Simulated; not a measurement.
**Ionising chlorine step by step, Cl to Cl¹⁶⁺**

Aim: the successive ionisation energies of chlorine, each ion in the ground configuration that NIST lists, set against the tabulated values. Each value is a difference of total energies (Δ-SCF).

Method: Dirac Kohn-Sham, PBE, spin-unpolarised, spherical densities, point nucleus; open shells are shared between the two j in proportion to 2j + 1. Code: a radial shooting solver on a logarithmic mesh, Libxc functionals.

**1. What is computed**

```
element             : chlorine (Z = 17)
charges             : 0 to 16
first configuration : [Ne] 3s2 3p5
last configuration  : 1s1
```

The outer shells:

Cl
```
[Ne] core
3s [↑↓]
3p [↑↓][↑↓][↑ ]
```

Cl¹⁶⁺
```
1s [↑ ]
```

**2. Cl, [Ne] 3s2 3p5**

Settings of this run:

```text
Z 17
configuration [Ne] 3s2 3p5
relativity Dirac
functional pbe,pbe
spin unpolarised
j_filling average
nucleus point
c 137.035999084
```

**3. Cl⁺, [Ne] 3s2 3p4**

Changes since step 2:

```diff
@@ -1,3 +1,3 @@
 Z 17
-configuration [Ne] 3s2 3p5
+configuration [Ne] 3s2 3p4 4s0 3d0
 relativity Dirac
```

**4. Cl²⁺, [Ne] 3s2 3p3**

Changes since step 3:

```diff
@@ -1,3 +1,3 @@
 Z 17
-configuration [Ne] 3s2 3p4 4s0 3d0
+configuration [Ne] 3s2 3p3
 relativity Dirac
```

**5. Cl³⁺, [Ne] 3s2 3p2**

Changes since step 4:

```diff
@@ -1,3 +1,3 @@
 Z 17
-configuration [Ne] 3s2 3p3
+configuration [Ne] 3s2 3p2
 relativity Dirac
```

**6. Cl⁴⁺, [Ne] 3s2 3p1**

Changes since step 5:

```diff
@@ -1,3 +1,3 @@
 Z 17
-configuration [Ne] 3s2 3p2
+configuration [Ne] 3s2 3p1 4s0 3d0
 relativity Dirac
```

**7. Cl⁵⁺, [Ne] 3s2**

Changes since step 6:

```diff
@@ -1,3 +1,3 @@
 Z 17
-configuration [Ne] 3s2 3p1 4s0 3d0
+configuration [Ne] 3s2 3p0 4s0
 relativity Dirac
```

**8. Cl⁶⁺, [Ne] 3s1**

Changes since step 7:

```diff
@@ -1,3 +1,3 @@
 Z 17
-configuration [Ne] 3s2 3p0 4s0
+configuration [Ne] 3s1
 relativity Dirac
```

**9. Cl⁷⁺, [Ne]**

Changes since step 8:

```diff
@@ -1,3 +1,3 @@
 Z 17
-configuration [Ne] 3s1
+configuration [Ne]
 relativity Dirac
```

**10. Cl⁸⁺, [He] 2s2 2p5**

Changes since step 9:

```diff
@@ -1,3 +1,3 @@
 Z 17
-configuration [Ne]
+configuration [He] 2s2 2p5
 relativity Dirac
```

**11. Cl⁹⁺, [He] 2s2 2p4**

Changes since step 10:

```diff
@@ -1,3 +1,3 @@
 Z 17
-configuration [He] 2s2 2p5
+configuration [He] 2s2 2p4
 relativity Dirac
```

**12. Cl¹⁰⁺, [He] 2s2 2p3**

Changes since step 11:

```diff
@@ -1,3 +1,3 @@
 Z 17
-configuration [He] 2s2 2p4
+configuration [He] 2s2 2p3 3s0 3p0
 relativity Dirac
```

**13. Cl¹¹⁺, [He] 2s2 2p2**

Changes since step 12:

```diff
@@ -1,3 +1,3 @@
 Z 17
-configuration [He] 2s2 2p3 3s0 3p0
+configuration [He] 2s2 2p2
 relativity Dirac
```

**14. Cl¹²⁺, [He] 2s2 2p1**

Changes since step 13:

```diff
@@ -1,3 +1,3 @@
 Z 17
-configuration [He] 2s2 2p2
+configuration [He] 2s2 2p1 3s0 3p0
 relativity Dirac
```

**15. Cl¹³⁺, [He] 2s2**

Changes since step 14:

```diff
@@ -1,3 +1,3 @@
 Z 17
-configuration [He] 2s2 2p1 3s0 3p0
+configuration [He] 2s2 2p0 3s0
 relativity Dirac
```

**16. Cl¹⁴⁺, [He] 2s1**

Changes since step 15:

```diff
@@ -1,3 +1,3 @@
 Z 17
-configuration [He] 2s2 2p0 3s0
+configuration [He] 2s1 2p0 3s0
 relativity Dirac
```

**17. Cl¹⁵⁺, [He]**

Changes since step 16:

```diff
@@ -1,3 +1,3 @@
 Z 17
-configuration [He] 2s1 2p0 3s0
+configuration [He] 2s0 2p0
 relativity Dirac
```

**18. Cl¹⁶⁺, 1s1**

Changes since step 17:

```diff
@@ -1,3 +1,3 @@
 Z 17
-configuration [He] 2s0 2p0
+configuration 1s1
 relativity Dirac
```

Before running it: what results should come out? Wanted: for each run, species; configuration; Δ-SCF; −ε(HOMO); NIST; error.

As calculated:

| species | configuration | Δ-SCF (eV) | −ε(HOMO) (eV) | NIST (eV) | error (%) |
| --- | --- | --- | --- | --- | --- |
| Cl | [Ne] 3s2 3p5 | 13.875 | 8.553 | 12.968 (exp.) | +7.0 |
| Cl⁺ | [Ne] 3s2 3p4 | 25.447 | 19.377 | 23.814 (exp.) | +6.9 |
| Cl²⁺ | [Ne] 3s2 3p3 | 38.308 | 31.629 | 39.8 (semi-emp.) | -3.7 |
| Cl³⁺ | [Ne] 3s2 3p2 | 52.243 | 45.050 | 53.2 (semi-emp.) | -1.9 |
| Cl⁴⁺ | [Ne] 3s2 3p1 | 67.071 | 59.455 | 67.7 (semi-emp.) | -0.9 |
| Cl⁵⁺ | [Ne] 3s2 | 97.635 | 89.414 | 96.94 (semi-emp.) | +0.7 |
| Cl⁶⁺ | [Ne] 3s1 | 114.30 | 105.90 | 114.20 (exp.) | +0.1 |
| Cl⁷⁺ | [Ne] | 350.15 | 322.71 | 348.31 (exp.) | +0.5 |
| Cl⁸⁺ | [He] 2s2 2p5 | 405.74 | 376.86 | 400.85 (exp.) | +1.2 |
| Cl⁹⁺ | [He] 2s2 2p4 | 464.03 | 433.78 | 456.7 (semi-emp.) | +1.6 |
| Cl¹⁰⁺ | [He] 2s2 2p3 | 524.89 | 493.34 | 530.0 (semi-emp.) | -1.0 |
| Cl¹¹⁺ | [He] 2s2 2p2 | 588.12 | 555.37 | 591.6 (semi-emp.) | -0.6 |
| Cl¹²⁺ | [He] 2s2 2p1 | 653.42 | 619.64 | 656.3 (semi-emp.) | -0.4 |
| Cl¹³⁺ | [He] 2s2 | 751.56 | 723.22 | 750.2 (semi-emp.) | +0.2 |
| Cl¹⁴⁺ | [He] 2s1 | 806.88 | 779.69 | 809.20 (theory) | -0.3 |
| Cl¹⁵⁺ | [He] | 3681.9 | 3555.5 | 3658.3 (theory) | +0.6 |
| Cl¹⁶⁺ | 1s1 | 3920.7 | 3807.2 | 3946.3 (theory) | -0.6 |

In words: Reference values: NIST Atomic Spectra Database (exp. measured, semi-emp. semi-empirical, theory a theoretical value adopted there). The steepest step, after dividing by the final charge, comes at Cl¹⁵⁺ in [He], where the value goes from 806.88 to 3681.9 eV. There the highest level belongs to another shell. Against the measured or semi-empirical entries the Δ-SCF values err by +0.7 % on average (signed), at worst +7.0 % (Cl). Minus the highest eigenvalue gives 62 to 97 % of the Δ-SCF value along the ladder. Spin polarisation and multiplet splitting are left out, so open shells lie too high by an amount that depends on their filling.

**Sources of the measured values.**

From NIST Atomic Spectra Database: ionisation energy of Cl 12.9676 eV; ionisation energy of Cl⁺ 23.8136 eV; ionisation energy of Cl⁶⁺ 114.201 eV; ionisation energy of Cl⁷⁺ 348.306 eV; ionisation energy of Cl⁸⁺ 400.851 eV.

Run times: 17 timed runs behind this took 0.01 to 0.07 s of wall time each (median 0.05 s), on one thread (processor not recorded).
